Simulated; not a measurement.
# Sr2C: from a guess to a relaxed structure, part 2 of 4

Where does this trial cell of Sr2C go when cell and atoms are let free?

DFT PBE, scalar-relativistic, plane waves, PAW. Earlier steps stand in the parts before.

## 4. Coarse relaxation

input.yaml

```yaml
crystal:
  lattice:
    - [6.4934057, 0.0, 0.0]
    - [0.0, 6.4934057, 0.0]
    - [0.0, 0.0, 3.83144558]
  atoms:
    - { symbol: Sr, position: [0.29057012, 0.77666351, 0.99879791] }
    - { symbol: Sr, position: [0.70942988, 0.22333649, 0.99879791] }
    - { symbol: Sr, position: [0.77666351, 0.70942988, 0.49879791] }
    - { symbol: Sr, position: [0.22333649, 0.29057012, 0.49879791] }
    - { symbol: C, position: [0.0, 0.5, 0.00240419] }
    - { symbol: C, position: [0.5, 0.0, 0.50240419] }
basis:
  ecutwfc: 420
kpoints:
  mp_grid: { grid: [4, 4, 4] }
hamiltonian:
  xc: pbe
scf:
  occupations: { method: gaussian, width: 0.1 }
  lower_state_search: "off"
output:
  forces: true
  stress: true
  eigenvalues: true
relax:
  adjacent_minimum: "off"
  f_tol: 0.04
  max_steps: 70
  cell: { stress_tol: 0.4 }
```

Launch:

```sh
> dft run input.yaml --threads 1 --pin off --max-ram 2560MiB --backend cpu --events-out ev --progress --plain --runs-dir out
```

Log:

```text
Warning: RAYON_NUM_THREADS=1 ignored (pool sized by the plan → 1); use --threads N
Engine: dft, x86_64-unknown-linux-gnu
Pseudopotentials: kind: paw
Pseudopotential: Sr, paw, valence charge 10, recommended cutoff 420 eV (normal), Sr.paw
Pseudopotential: C, paw, valence charge 4, recommended cutoff 420 eV (normal), C.paw
Functional definition: PBE
  parameter kappa = 0.804
  parameter beta = 0.06672455060314922
  exchange = pbe_x(kappa = kappa, mu = beta*pi^2/3)
  correlation = pbe_c(beta = beta)
Crystal: 6 atoms, lattice volume = 161.550 Å³
Basis set: ecut = 420 eV, 3177 PW (Γ), exchange–correlation on 90×90×54 points (8 copies of the dense FFT grid, shifted against one another)
Bands: 30, of which v1, the nominal top of the filled ones, is band 24 counted from 1 (23 counted from 0)
Symmetry: 4 space group operations
Space group: P42 (ITA 77), of the structure as read, at distance tolerance 5.4e-5 Å
k-points: 18 of 64 (time reversal used)
Non-local potential: Sr, projectors of the file, l = 0: 3, l = 1: 2, l = 2: 2
Non-local potential: C, projectors of the file, l = 0: 2, l = 1: 2, l = 2: 1
PAW form: soft (Blöchl's): semilocal exchange-correlation on the pseudo side does not see the compensation charge
PAW one-centre angular grid: Sr, 110 points (default); XC on 64 Gauss nodes
PAW one-centre angular grid: C, 110 points (default); XC on 64 Gauss nodes
Initial density: superposition of atomic densities (neutral atoms: chi_scale 0, normalization atom), corrected by the library's trained network
Initial wavefunctions: pseudopotential atomic-orbital guess
Functional: x = pbe(κ = 0.804, μ = 0.2195149727645171), c = pbe(β = 0.06672455060314922)
SCF iter   1: F=—  HF=-14674.850166 eV  |F-HF|=—  |Δ(HF+E_count)|=         —  Δρ=3.93e-3  dr2=6.02e-2  ethr=1.77e-3  ⟨swp⟩=9.9  Hψ=3155  notcnv=0
preconditioner: auto → Kerker (q_TF=auto, 2.229 Å⁻¹)  [metal: Δε(μ)=0.012 eV  Ē_g=12.700 eV  σ=0.100 eV  W_gap=0.07  n_scr=38 (ndim 8)  ℏωp=18.5 eV  f_vac=0.000  D(μ)=5.93/eV (n_scr^D=46)]
SCF iter   2: F=—  HF=-14674.842956 eV  |F-HF|=—  |Δ(HF+E_count)|=   7.21e-3  Δρ=1.87e-3  dr2=1.52e-2  ethr=1.25e-4  ⟨swp⟩=1.2  Hψ=711  notcnv=0  defer=1
SCF iter   3: F=—  HF=-14674.841276 eV  |F-HF|=—  |Δ(HF+E_count)|=   1.68e-3  Δρ=7.78e-4  dr2=3.57e-3  ethr=3.16e-5  ⟨swp⟩=1.5  Hψ=591  notcnv=0  defer=1
SCF iter   4: F=—  HF=-14674.840834 eV  |F-HF|=—  |Δ(HF+E_count)|=   4.41e-4  Δρ=2.07e-4  dr2=1.45e-4  ethr=7.43e-6  ⟨swp⟩=2.3  Hψ=743  notcnv=0  defer=1
SCF iter   5: F=—  HF=-14674.840837 eV  |F-HF|=—  |Δ(HF+E_count)|=   2.57e-6  Δρ=4.28e-5  dr2=3.72e-6  ethr=3.03e-7  ⟨swp⟩=2.3  Hψ=775  notcnv=0  defer=1
SCF iter   6: F=—  HF=-14674.840790 eV  |F-HF|=—  |Δ(HF+E_count)|=   4.74e-5  Δρ=1.10e-5  dr2=3.24e-7  ethr=7.76e-9  ⟨swp⟩=2.2  Hψ=860  notcnv=0  defer=2
SCF iter   7: F=-14674.840790 eV  HF=-14674.840790 eV  |F-HF|=2.33e-9  |Δ(HF+E_count)|=   8.57e-8  Δρ=2.58e-6  dr2=1.69e-8  ethr=2.08e-10  ⟨swp⟩=10.1  Hψ=2730  notcnv=0
SCF 1 converged in 7 iterations: F = -14674.840790 eV  dr2 = 1.69e-8
relax step   1: F+E_penalty+E_count = -14674.84078970 eV  Δ(F+E_penalty+E_count) = +0.000e0 eV  max|allowed force component| = 7.112e-1 eV/Å  Δτ_max = 0.0000 Å  P = +4.699 GPa  Ω = 161.550 Å³  (7 SCF iters, dr2 threshold 1.00e-7 eV, accepted)
Crystal: 6 atoms, lattice volume = 179.017 Å³
Basis set: ecut = 420 eV, 3477 PW (Γ), exchange–correlation on 90×90×54 points (8 copies of the dense FFT grid, shifted against one another)
Initial density: handed on by an earlier stage of this run
Initial wavefunctions: those handed on with the density
iter 1 solved again at ethr=1.40e-3 eV; its pass at ethr=3.10e-3 eV (dr2=6.70e-1 eV) is discarded
SCF iter   1: F=—  HF=-14675.554513 eV  |F-HF|=—  |Δ(HF+E_count)|=         —  Δρ=1.18e-2  dr2=6.81e-1  ethr=1.40e-3  ⟨swp⟩=1.0  Hψ=3620  notcnv=0
preconditioner: auto → Kerker (q_TF=auto, 2.191 Å⁻¹)  [metal: Δε(μ)=0.022 eV  Ē_g=12.697 eV  σ=0.100 eV  W_gap=0.12  n_scr=38 (ndim 8)  ℏωp=17.6 eV  f_vac=0.000  D(μ)=6.31/eV (n_scr^D=46)]
SCF iter   2: F=—  HF=-14675.478302 eV  |F-HF|=—  |Δ(HF+E_count)|=   7.62e-2  Δρ=6.22e-3  dr2=2.65e-1  ethr=1.40e-3  ⟨swp⟩=1.0  Hψ=540  notcnv=0
SCF iter   3: F=—  HF=-14675.428013 eV  |F-HF|=—  |Δ(HF+E_count)|=   5.03e-2  Δρ=1.79e-3  dr2=2.63e-2  ethr=5.51e-4  ⟨swp⟩=3.4  Hψ=853  notcnv=0
SCF iter   4: F=—  HF=-14675.423266 eV  |F-HF|=—  |Δ(HF+E_count)|=   4.75e-3  Δρ=6.06e-4  dr2=1.40e-3  ethr=5.48e-5  ⟨swp⟩=2.0  Hψ=700  notcnv=0
SCF iter   5: F=—  HF=-14675.423123 eV  |F-HF|=—  |Δ(HF+E_count)|=   1.43e-4  Δρ=1.53e-4  dr2=9.14e-5  ethr=2.92e-6  ⟨swp⟩=2.6  Hψ=806  notcnv=0
SCF iter   6: F=—  HF=-14675.423140 eV  |F-HF|=—  |Δ(HF+E_count)|=   1.74e-5  Δρ=4.86e-5  dr2=1.20e-5  ethr=1.90e-7  ⟨swp⟩=1.7  Hψ=639  notcnv=0
SCF iter   7: F=-14675.423140 eV  HF=-14675.423140 eV  |F-HF|=7.13e-8  |Δ(HF+E_count)|=   1.40e-7  Δρ=1.19e-5  dr2=5.05e-7  ethr=1.25e-9  ⟨swp⟩=7.2  Hψ=3099  notcnv=0
SCF 2 converged in 7 iterations: F = -14675.423140 eV  dr2 = 5.05e-7
relax step   2: F+E_penalty+E_count = -14675.42314020 eV  Δ(F+E_penalty+E_count) = -5.824e-1 eV  max|allowed force component| = 1.695e-1 eV/Å  Δτ_max = 0.1814 Å  P = +0.573 GPa  Ω = 179.017 Å³  energy of the carried Pulay correction = -6.497e-3 eV  (7 SCF iters, dr2 threshold 6.00e-7 eV, accepted)
Crystal: 6 atoms, lattice volume = 183.768 Å³
Basis set: ecut = 420 eV, 3557 PW (Γ), exchange–correlation on 90×90×54 points (8 copies of the dense FFT grid, shifted against one another)
iter 1 solved again at ethr=2.64e-4 eV; its pass at ethr=3.10e-3 eV (dr2=1.27e-1 eV) is discarded
SCF iter   1: F=—  HF=-14675.509896 eV  |F-HF|=—  |Δ(HF+E_count)|=         —  Δρ=5.39e-3  dr2=1.30e-1  ethr=2.64e-4  ⟨swp⟩=1.3  Hψ=3456  notcnv=0
preconditioner: auto → Kerker (q_TF=auto, 2.181 Å⁻¹)  [metal: Δε(μ)=0.105 eV  Ē_g=4.068 eV  σ=0.100 eV  W_gap=0.47  n_scr=38 (ndim 8)  ℏωp=11.0 eV  f_vac=0.000  D(μ)=4.45/eV (n_scr^D=30)]
SCF iter   2: F=—  HF=-14675.494539 eV  |F-HF|=—  |Δ(HF+E_count)|=   1.54e-2  Δρ=3.06e-3  dr2=5.81e-2  ethr=2.64e-4  ⟨swp⟩=1.0  Hψ=540  notcnv=0
SCF iter   3: F=—  HF=-14675.482357 eV  |F-HF|=—  |Δ(HF+E_count)|=   1.22e-2  Δρ=6.31e-4  dr2=2.77e-3  ethr=1.21e-4  ⟨swp⟩=2.7  Hψ=878  notcnv=0
SCF iter   4: F=—  HF=-14675.481767 eV  |F-HF|=—  |Δ(HF+E_count)|=   5.89e-4  Δρ=2.01e-4  dr2=1.44e-4  ethr=5.77e-6  ⟨swp⟩=2.2  Hψ=694  notcnv=0
SCF iter   5: F=—  HF=-14675.481756 eV  |F-HF|=—  |Δ(HF+E_count)|=   1.10e-5  Δρ=7.40e-5  dr2=2.09e-5  ethr=3.00e-7  ⟨swp⟩=2.0  Hψ=687  notcnv=0
SCF iter   6: F=—  HF=-14675.481758 eV  |F-HF|=—  |Δ(HF+E_count)|=   1.38e-6  Δρ=2.10e-5  dr2=1.83e-6  ethr=4.35e-8  ⟨swp⟩=2.7  Hψ=841  notcnv=0
SCF iter   7: F=-14675.481758 eV  HF=-14675.481758 eV  |F-HF|=3.29e-8  |Δ(HF+E_count)|=   3.54e-7  Δρ=5.91e-6  dr2=1.72e-7  ethr=1.25e-9  ⟨swp⟩=8.2  Hψ=2748  notcnv=0
SCF 3 converged in 7 iterations: F = -14675.481758 eV  dr2 = 1.72e-7
relax step   3: F+E_penalty+E_count = -14675.48175816 eV  Δ(F+E_penalty+E_count) = -5.862e-2 eV  max|allowed force component| = 1.731e-1 eV/Å  Δτ_max = 0.0959 Å  P = -0.190 GPa  Ω = 183.768 Å³  energy of the carried Pulay correction = -8.151e-3 eV  (7 SCF iters, dr2 threshold 6.00e-7 eV, accepted)
Crystal: 6 atoms, lattice volume = 181.438 Å³
Basis set: ecut = 420 eV, 3523 PW (Γ), exchange–correlation on 90×90×54 points (8 copies of the dense FFT grid, shifted against one another)
iter 1 solved again at ethr=9.27e-5 eV; its pass at ethr=3.10e-3 eV (dr2=4.45e-2 eV) is discarded
SCF iter   1: F=—  HF=-14675.514814 eV  |F-HF|=—  |Δ(HF+E_count)|=         —  Δρ=3.15e-3  dr2=4.48e-2  ethr=9.27e-5  ⟨swp⟩=2.7  Hψ=3796  notcnv=0  defer=1
preconditioner: auto → Kerker (q_TF=auto, 2.186 Å⁻¹)  [metal: Δε(μ)=0.053 eV  Ē_g=12.750 eV  σ=0.100 eV  W_gap=0.29  n_scr=38 (ndim 8)  ℏωp=17.4 eV  f_vac=0.000  D(μ)=4.31/eV (n_scr^D=30)]
SCF iter   2: F=—  HF=-14675.508942 eV  |F-HF|=—  |Δ(HF+E_count)|=   5.87e-3  Δρ=1.80e-3  dr2=2.03e-2  ethr=9.27e-5  ⟨swp⟩=1.1  Hψ=542  notcnv=0
SCF iter   3: F=—  HF=-14675.504934 eV  |F-HF|=—  |Δ(HF+E_count)|=   4.01e-3  Δρ=4.67e-4  dr2=7.17e-4  ethr=4.22e-5  ⟨swp⟩=2.9  Hψ=928  notcnv=0
SCF iter   4: F=—  HF=-14675.504775 eV  |F-HF|=—  |Δ(HF+E_count)|=   1.59e-4  Δρ=1.48e-4  dr2=9.90e-5  ethr=1.49e-6  ⟨swp⟩=2.7  Hψ=1003  notcnv=0
SCF iter   5: F=—  HF=-14675.504758 eV  |F-HF|=—  |Δ(HF+E_count)|=   1.73e-5  Δρ=3.54e-5  dr2=4.03e-6  ethr=2.06e-7  ⟨swp⟩=2.1  Hψ=826  notcnv=0
SCF iter   6: F=-14675.504759 eV  HF=-14675.504759 eV  |F-HF|=7.62e-8  |Δ(HF+E_count)|=   8.87e-7  Δρ=9.56e-6  dr2=2.25e-7  ethr=1.25e-9  ⟨swp⟩=10.6  Hψ=3060  notcnv=0
SCF 4 converged in 6 iterations: F = -14675.504759 eV  dr2 = 2.25e-7
relax step   4: F+E_penalty+E_count = -14675.50475909 eV  Δ(F+E_penalty+E_count) = -2.300e-2 eV  max|allowed force component| = 3.137e-2 eV/Å  Δτ_max = 0.0497 Å  P = -0.090 GPa  Ω = 181.438 Å³  energy of the carried Pulay correction = -7.346e-3 eV  (6 SCF iters, dr2 threshold 6.00e-7 eV, accepted)
Crystal: 6 atoms, lattice volume = 181.265 Å³
iter 1 solved again at ethr=2.54e-6 eV; its pass at ethr=3.10e-3 eV (dr2=1.22e-3 eV) is discarded
SCF iter   1: F=—  HF=-14675.508573 eV  |F-HF|=—  |Δ(HF+E_count)|=         —  Δρ=8.61e-4  dr2=1.26e-3  ethr=2.54e-6  ⟨swp⟩=2.9  Hψ=3523  notcnv=0
preconditioner: auto → Kerker (q_TF=auto, 2.186 Å⁻¹)  [metal: Δε(μ)=0.096 eV  Ē_g=12.726 eV  σ=0.100 eV  W_gap=0.44  n_scr=38 (ndim 8)  ℏωp=17.4 eV  f_vac=0.000  D(μ)=4.35/eV (n_scr^D=30)]
SCF iter   2: F=—  HF=-14675.508424 eV  |F-HF|=—  |Δ(HF+E_count)|=   1.49e-4  Δρ=4.18e-4  dr2=2.51e-4  ethr=2.54e-6  ⟨swp⟩=1.5  Hψ=577  notcnv=0
SCF iter   3: F=—  HF=-14675.508433 eV  |F-HF|=—  |Δ(HF+E_count)|=   8.49e-6  Δρ=8.38e-5  dr2=1.55e-5  ethr=5.23e-7  ⟨swp⟩=2.5  Hψ=854  notcnv=0
SCF iter   4: F=—  HF=-14675.508439 eV  |F-HF|=—  |Δ(HF+E_count)|=   6.37e-6  Δρ=2.61e-5  dr2=1.81e-6  ethr=3.22e-8  ⟨swp⟩=2.2  Hψ=712  notcnv=0
iter 5 did not close the SCF: its close was put off for the readings that it lacked (scf_convergence_deferred on its scf_iter line)
SCF iter   5: F=-14675.508440 eV  HF=-14675.508440 eV  |F-HF|=1.84e-9  |Δ(HF+E_count)|=   7.92e-7  Δρ=6.48e-6  dr2=1.44e-7  ethr=3.77e-9  ⟨swp⟩=2.2  Hψ=726  notcnv=0
SCF iter   6: F=-14675.508440 eV  HF=-14675.508440 eV  |F-HF|=4.49e-10  |Δ(HF+E_count)|=   1.80e-8  Δρ=1.92e-6  dr2=9.22e-9  ethr=3.00e-10  ⟨swp⟩=3.9  Hψ=2399  notcnv=0
SCF 5 converged in 6 iterations: F = -14675.508440 eV  dr2 = 9.22e-9
relax step   5: F+E_penalty+E_count = -14675.50843996 eV  Δ(F+E_penalty+E_count) = -3.681e-3 eV  max|allowed force component| = 1.138e-3 eV/Å  Δτ_max = 0.0074 Å  P = +0.039 GPa  Ω = 181.265 Å³  energy of the carried Pulay correction = -7.285e-3 eV  (6 SCF iters, dr2 threshold 4.74e-7 eV, accepted)
Basis set: ecut = 420 eV, 3523 PW (Γ), exchange–correlation on 90×90×60 points (8 copies of the dense FFT grid, shifted against one another)
Initial wavefunctions: pseudopotential atomic-orbital guess (no wavefunctions were taken with the density)
iter 1 solved again at ethr=1.87e-6 eV; its pass at ethr=3.10e-3 eV (dr2=8.96e-4 eV) is discarded
SCF iter   1: F=—  HF=-14675.525535 eV  |F-HF|=—  |Δ(HF+E_count)|=         —  Δρ=3.90e-4  dr2=9.29e-5  ethr=1.87e-6  ⟨swp⟩=3.8  Hψ=4527  notcnv=0
preconditioner: auto → Kerker (q_TF=auto, 2.186 Å⁻¹)  [metal: Δε(μ)=0.096 eV  Ē_g=12.724 eV  σ=0.100 eV  W_gap=0.44  n_scr=38 (ndim 8)  ℏωp=17.4 eV  f_vac=0.000  D(μ)=4.33/eV (n_scr^D=30)]
SCF iter   2: F=—  HF=-14675.525661 eV  |F-HF|=—  |Δ(HF+E_count)|=   1.26e-4  Δρ=1.94e-4  dr2=1.02e-5  ethr=1.94e-7  ⟨swp⟩=2.0  Hψ=686  notcnv=0
SCF iter   3: F=—  HF=-14675.525724 eV  |F-HF|=—  |Δ(HF+E_count)|=   6.26e-5  Δρ=4.66e-5  dr2=7.58e-7  ethr=2.12e-8  ⟨swp⟩=2.0  Hψ=687  notcnv=0
SCF iter   4: F=—  HF=-14675.525733 eV  |F-HF|=—  |Δ(HF+E_count)|=   9.43e-6  Δρ=2.03e-6  dr2=7.69e-9  ethr=1.58e-9  ⟨swp⟩=2.0  Hψ=687  notcnv=0
iter 5 did not close the SCF: its close was put off for the readings that it lacked (scf_convergence_deferred on its scf_iter line)
SCF iter   5: F=-14675.525733 eV  HF=-14675.525733 eV  |F-HF|=1.80e-10  |Δ(HF+E_count)|=   1.10e-9  Δρ=5.25e-7  dr2=1.06e-9  ethr=1.60e-11  ⟨swp⟩=2.0  Hψ=757  notcnv=0
SCF iter   6: F=-14675.525733 eV  HF=-14675.525733 eV  |F-HF|=3.64e-11  |Δ(HF+E_count)|=  5.46e-11  Δρ=1.52e-7  dr2=1.14e-10  ethr=2.20e-12  ⟨swp⟩=4.6  Hψ=2382  notcnv=0
SCF 6 converged in 6 iterations: F = -14675.525733 eV  dr2 = 1.14e-10
relax step   6: F+E_penalty+E_count = -14675.52573300 eV  Δ(F+E_penalty+E_count) = -1.729e-2 eV  max|allowed force component| = 5.210e-4 eV/Å  Δτ_max = 0.0000 Å  P = +0.143 GPa  Ω = 181.265 Å³  stress off target by 2.31e-1 GPa  SCF on the basis re-selected at this cell (its energy is not comparable with the rows above)  (6 SCF iters)
basis re-selected at this cell: Δ(F+E_penalty+E_count) = -1.729e-2 eV, ΔP = +0.104 GPa vs the last step (what re-selecting the basis moved, of the pressure what is left beyond the Pulay correction that the steps carried, after the strain that the cell walked since its last selection, with what the two solves' SCF thresholds leave and, on support functions, any second-order correction that the steps lacked; it is no measure of the basis error at this ecutwfc). The dense FFT grid was sized anew with the basis: this SCF ran on 45×45×30 points, the steps before it on 45×45×27, so part of this shift can come from that change (see relax.cell in the input reference). This SCF's stress stands 2.31e-1 GPa from its target on what of the cell is left free (relax.cell.stress_tol is 4.00e-1 GPa) and its largest allowed force component is 5.21e-4 eV/Å (relax.f_tol is 4.00e-2 eV/Å): within both
SCF converged after 6 iterations
Free energy (F): -14675.525733 eV
Harris-Foulkes:  -14675.525733 eV  (|F-HF|=3.64e-11)
Internal energy: -14675.504050 eV  (E = F + TS)
E sigma→0 (E₀):  -14675.514891 eV
Entropy (-TS):   -0.021683 eV (-3.614 meV/atom)
Fermi energy:    6.595641 eV
--- Per-component energies (eV) ---
  E_band       = -415.055671
  E_kinetic    = 1142.974141
  E_local      = -3003.674134  (includes V_loc(G=0)·N_el)
  E_nonlocal   = 863.668842
  E_hartree    = 757.956124
  E_xc         = -784.789187
  E_vxc        = -761.075172  (∫ρ·V_xc dr)
  E_paw        = -10974.770205  (= ΣΔE_a)
  E_vpaw       = -172.861776  (= ΣTr[D̂ρ^β])
  E_aug_tail   = 0.000005  (compensation charges beyond the density's cutoff)
  E_ewald      = -2676.869635
  E_smearing   = -0.021683  (= −TS)
  E_closure    = -0.000000  (closes the sum)
  Σ components = -14675.525733   (vs F -14675.525733, Δ=0.00e0)
--- Forces (eV/Å), atoms counted from 1 ---
  atom   1  Sr     0.00044533     0.00001323     0.00026053
  atom   2  Sr    -0.00044533    -0.00001323     0.00026053
  atom   3  Sr     0.00001323    -0.00044533     0.00026053
  atom   4  Sr    -0.00001323     0.00044533     0.00026053
  atom   5  C     -0.00000000    -0.00000000    -0.00052105
  atom   6  C     -0.00000000    -0.00000000    -0.00052105
  max |Σ_I F_I| component: 1.92e-8 eV/Å
--- Stress (GPa, compression-positive) ---
        0.099235      -0.000000       0.000000
        0.000000       0.099235       0.000000
        0.000000       0.000000       0.231483
  P = ⅓ Tr σ = 0.1433 GPa (1.433 kbar)
--- Band table (eV; the first three rows and the last of 18) ---
  k-point 0: bands = ["-28.4389", "-28.3880", "-28.3880", "-28.3841", "-10.8273", "-10.7372", "-10.6985", "-10.6985", "-10.5018", "-10.4790", "-10.3337", "-10.3337", "-10.3157", "-10.2816", "-10.1786", "-10.1786", "-1.6631", "-0.8730", "4.8231", "4.8231", "4.9854", "5.8290", "6.3117", "6.3117", "6.8778", "7.2049", "7.7409", "9.4088", "9.8972", "9.8972"]
  k-point 1: bands = ["-28.4278", "-28.3890", "-28.3850", "-28.3850", "-10.7744", "-10.6834", "-10.6758", "-10.6758", "-10.5438", "-10.5116", "-10.4147", "-10.4024", "-10.4024", "-10.3460", "-10.1900", "-10.1900", "-1.4356", "-0.9000", "4.7875", "5.3763", "5.3763", "6.3139", "6.3139", "6.3214", "6.3801", "7.2186", "7.8144", "8.4355", "8.6547", "8.6547"]
  k-point 2: bands = ["-28.4053", "-28.4053", "-28.3820", "-28.3820", "-10.6538", "-10.6538", "-10.6537", "-10.6537", "-10.5910", "-10.5910", "-10.4664", "-10.4664", "-10.4554", "-10.4554", "-10.2036", "-10.2036", "-1.0793", "-1.0793", "5.2710", "5.2710", "5.9862", "5.9862", "6.3427", "6.3427", "7.3010", "7.3010", "7.5128", "7.5128", "8.1306", "8.1306"]
  k-point 17: bands = ["-28.4041", "-28.4041", "-28.3832", "-28.3832", "-10.7704", "-10.7704", "-10.7068", "-10.7068", "-10.6141", "-10.6141", "-10.3882", "-10.3882", "-10.3281", "-10.3281", "-10.2019", "-10.2019", "-1.0987", "-1.0985", "5.3897", "5.3897", "5.5723", "5.5724", "6.2544", "6.2544", "7.7165", "7.7165", "7.8705", "7.8705", "8.7971", "8.7971"]
--- Relaxed structure (5 steps of the walk, 5 accepted, 1 SCFs on fresh bases) ---
  F+E_penalty+E_count = -14675.52573300 eV   max|allowed force component| = 5.210e-4 eV/Å   (the final SCF, on the basis selected at the relaxed cell)
  cell:  # Å, volume = 181.2651 Å³
    - [6.542868325950333, -5.511988495318062e-33, -1.96390805421956e-83]
    - [-5.510217425787556e-33, 6.542868325950333, 1.83696309555791e-33]
    - [-1.1588074396561937e-83, 1.0839033410616055e-33, 4.234263715831659]
  atoms:
    - { symbol: Sr, position: [0.30648259078209694, 0.8064987694764643, 0.9999876554730449] }
    - { symbol: Sr, position: [0.693517409217903, 0.19350123052353574, 0.9999876554730449] }
    - { symbol: Sr, position: [0.8064987694764643, 0.693517409217903, 0.49998765547304513] }
    - { symbol: Sr, position: [0.19350123052353574, 0.30648259078209694, 0.49998765547304513] }
    - { symbol: C, position: [1.4248083310954913e-18, 0.49999999999999994, 2.4699053909765e-5] }
    - { symbol: C, position: [0.49999999999999994, 1.097411916559098e-33, 0.5000246990539098] }
```

Wall time 42 s (1 thread of Intel Xeon at 2.70GHz, shared host); peak memory 0.41 GiB.

Step by step:

```
step  energy from step 1 (eV/cell)  largest force component (eV/Å)  pressure (GPa)  volume (Å³)
   1                        0.0000                          0.7112            4.70       161.55
   2                       -0.5824                          0.1695            0.57       179.02
   3                       -0.6410                          0.1731           -0.19       183.77
   4                       -0.6640                          0.0314           -0.09       181.44
   5                       -0.6676                          0.0011            0.04       181.27
   6                       -0.6849                          0.0005            0.14       181.27
```

Step 1 is the start. Step 6 repeats the geometry before it on a plane-wave basis chosen anew for that cell, so its energy need not be comparable with the rows above.

|  | before | after | change |
| --- | --- | --- | --- |
| a (Å) | 6.493 | 6.543 | +0.8 % |
| b (Å) | 6.493 | 6.543 | +0.8 % |
| c (Å) | 3.831 | 4.234 | +10.5 % |
| volume (Å³/atom) | 26.93 | 30.21 | +12.2 % |
| shortest distance (Å) | 2.605 | 2.773 | +6.4 % |
| space group (0.01 Å) | P4_2 | P4_2/mnm | changed |

## 5. Spin check on a coarse mesh

input.yaml

```yaml
crystal:
  lattice:
    - [6.542868326, 0.0, 0.0]
    - [0.0, 6.542868326, 0.0]
    - [0.0, 0.0, 4.2342637158]
  atoms:
    - { symbol: Sr, position: [0.3064906801, 0.3064906801, 0.0] }
    - { symbol: Sr, position: [0.6935093199, 0.6935093199, 0.0] }
    - { symbol: Sr, position: [0.8064906801, 0.1935093199, 0.5] }
    - { symbol: Sr, position: [0.1935093199, 0.8064906801, 0.5] }
    - { symbol: C, position: [0.0, 0.0, 0.0], spin: 1.0 }
    - { symbol: C, position: [0.5, 0.5, 0.5], spin: 1.0 }
basis:
  ecutwfc: 420
kpoints:
  mp_grid: { grid: [4, 4, 4] }
hamiltonian:
  xc: pbe
scf:
  occupations: { method: gaussian, width: 0.1 }
  lower_state_search: "off"
output:
  forces: true
  stress: true
  eigenvalues: true
  populations: true
magnetization:
  spin_polarized: true
```

Launch:

```sh
> dft run input.yaml --threads 1 --pin off --max-ram 2560MiB --backend cpu --events-out ev --progress --plain --runs-dir out
```

Log, shortened:

```text
[...]
SCF converged after 21 iterations
Magnetization: -0.0005 μB (23.9998 up, 24.0002 down)
Absolute magnetization: 0.0006 μB (∫|ρ↑−ρ↓|, with the PAW one-centre terms)
Spin contamination: 0.0000 ħ² per cell (⟨S²⟩ above its minimum at these occupations)
[...]
        0.000000       0.099233       0.000000
        0.000000       0.000000       0.231482
  P = ⅓ Tr σ = 0.1433 GPa (1.433 kbar)
--- Band table (eV; the first three rows and the last of 36) ---
[...]
--- Löwdin populations: 6 sites ---
  site symbol       q [e]    m [muB]
     0     Sr      8.7438     0.0000
     1     Sr      8.7438     0.0000
     2     Sr      8.7438     0.0000
     3     Sr      8.7438     0.0000
     4      C      5.8136    -0.0003
     5      C      5.8136    -0.0003
  spilling = 0.029122 (of n_electrons = 48.000000)
```

Wall time 27 s (1 thread of Intel Xeon at 2.70GHz, shared host); peak memory 0.49 GiB.

Site by site:

| atom | Löwdin electrons |
| --- | --- |
| Sr1 | 8.74 |
| Sr2 | 8.74 |
| Sr3 | 8.74 |
| Sr4 | 8.74 |
| C5 | 5.81 |
| C6 | 5.81 |

The Löwdin counts miss 1.40 of the 48 electrons, which the atomic orbitals do not span, so they are no charges.

The same cell is solved with trial moments on C. The largest site moment that stays is 0.00 μB and the cell's total 0.00 μB. The workflow keeps spin only above 0.25 μB on a site, so the next run goes without spin.

(Continued in part 3 of 4.)
